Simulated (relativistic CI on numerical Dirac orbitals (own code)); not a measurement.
**Cl VIII (Cl⁷⁺): levels and lines**

The task is the spectrum of Cl⁷⁺: levels, purity of their labels, lifetimes and lines; runs with one setting changed show what the result hangs on.

Method: Dirac-Coulomb-Breit CI, KLI orbitals optimised for each configuration, model QED (radiative potential, 1s self-energy scaled to tabulated hydrogen-like ionisation energies). Code: relativistic CI on numerical Dirac orbitals (own code) version 2.

## (1) Starting point

| Quantity | Value |
| --- | --- |
| ion | Cl⁷⁺ (Cl VIII) |
| nuclear charge | 17 |
| electrons | 10 |
| isotope | A = 35 |
| first configuration typed | [He] 2s2 2p6 |

Outer shells as boxes (Hund's rule):

first configuration typed
```
[He] core
2s [↑↓]
2p [↑↓][↑↓][↑↓]
```

## (2) Base run

The run's settings:

```ini
atom Cl  Z=17  charge=7  electrons=10
nucleus A=35  rms_radius_fm=3.3654
hamiltonian dirac-coulomb  breit=on  qed=on  c_scale=1
orbitals kli  potential=per-configuration
slater_scale 1
correlation none
mixing on
configurations
  [He] 2s2 2p6
  [He] 2s2 2p5 3s
  [He] 2s2 2p5 3p
  [He] 2s2 2p5 3d
  [He] 2s 2p6 3s
  [He] 2s2 2p5 4s
  [He] 2s2 2p5 4p
  [He] 2s 2p6 3p
  [He] 2s2 2p5 4d
  [He] 2s2 2p5 4f
  [He] 2s 2p6 3d
  [He] 2s2 2p5 5s
  [He] 2s2 2p5 5p
  [He] 2s2 2p5 5d
  [He] 2s2 2p4 3s2
  [He] 2s2 2p5 5f
  [He] 2s2 2p5 5g
  [He] 2s2 2p4 3s 3p
  [He] 2s2 2p4 3p2
  [He] 2s 2p6 4s
  [He] 2s2 2p4 3s 3d
  [He] 2s 2p6 4p
  [He] 2s 2p6 4d
  [He] 2s2 2p4 3p 3d
  [He] 2s 2p6 4f
  [He] 2s 2p5 3s2
  [He] 2s 2p6 5s
  [He] 2s2 2p4 3d2
  [He] 2s 2p6 5p
  [He] 2s 2p5 3s 3p
  [He] 2s 2p6 5d
  [He] 2s 2p6 5f
  [He] 2s 2p6 5g
  [He] 2s 2p5 3p2
  [He] 2s 2p5 3s 3d
end
```

## (3) Correlation estimate p86

Changes to the settings of step 2:

```diff
@@ -5,3 +5,3 @@
 slater_scale 1
-correlation none
+correlation p86
 mixing on
```

## (4) One common potential

Changes to the settings of step 3:

```diff
@@ -3,5 +3,5 @@
 hamiltonian dirac-coulomb  breit=on  qed=on  c_scale=1
-orbitals kli  potential=per-configuration
+orbitals kli  potential=mean
 slater_scale 1
-correlation p86
+correlation none
 mixing on
```

## (5) Non-relativistic limit (c × 1000)

Changes to the settings of step 4:

```diff
@@ -2,4 +2,4 @@
 nucleus A=35  rms_radius_fm=3.3654
-hamiltonian dirac-coulomb  breit=on  qed=on  c_scale=1
-orbitals kli  potential=mean
+hamiltonian dirac-coulomb  breit=off  qed=off  c_scale=1000
+orbitals kli  potential=per-configuration
 slater_scale 1
```

(Steps that only read results are left out.)

**Question.** What will these runs give? Wanted: lowest level; first excitation; lowest level of the other parity; fastest E1 line; ionisation energy.

**Answer**, as computed:

| run | time | mean size of shift, levels followed (cm⁻¹) | lowest level | ionisation energy (eV) |
| --- | --- | --- | --- | --- |
| main run | 2 s | 0 | 2p6 1S0 | 346.72 |
| correlation estimate p86 | 1.7 s | 9604 | 2p6 1S0 | 348.24 |
| one common potential | 1.2 s | 1507 | 2p6 1S0 | - |
| non-relativistic limit (c × 1000) | 1 s | 2931 | 2p6 1S0 | - |

The measured ionisation energy (NIST) is 348.306 eV.

| quantity | value |
| --- | --- |
| lowest level | 2p6 1S0 |
| first excitation | 2p5 3s 3P°2, 207.77 eV |
| lowest level of the other parity | 2p5 3s 3P°2, 207.77 eV |
| levels in the model | 708 |
| fastest E1 line (by rate) to the lowest level among the lowest 126 of 708 levels | 4.951 nm, from 2p5 3d 1P°1 |
| ionisation energy | 346.72 eV |
| ionisation energy, measured (NIST) | 348.306 eV |

**Reading.** The lowest level is 2p6 1S0, 100 % pure in LS and 100 % in jj coupling; over the low levels the means are 80 and 79 %, so they are in intermediate coupling. Against the measured ionisation energy the result lies 0.45 % low. Of the changes tried, the run «correlation estimate p86» moves the low levels most, by 9604 cm⁻¹ on average. Lifetimes count radiative decay inside the model alone.

**Sources of the measured values.**

NIST reports: ionisation energy of Cl⁷⁺ 348.306 eV.

Timing: 4 timed runs behind this took 1 to 2 s of wall time each, on one thread (processor not recorded).
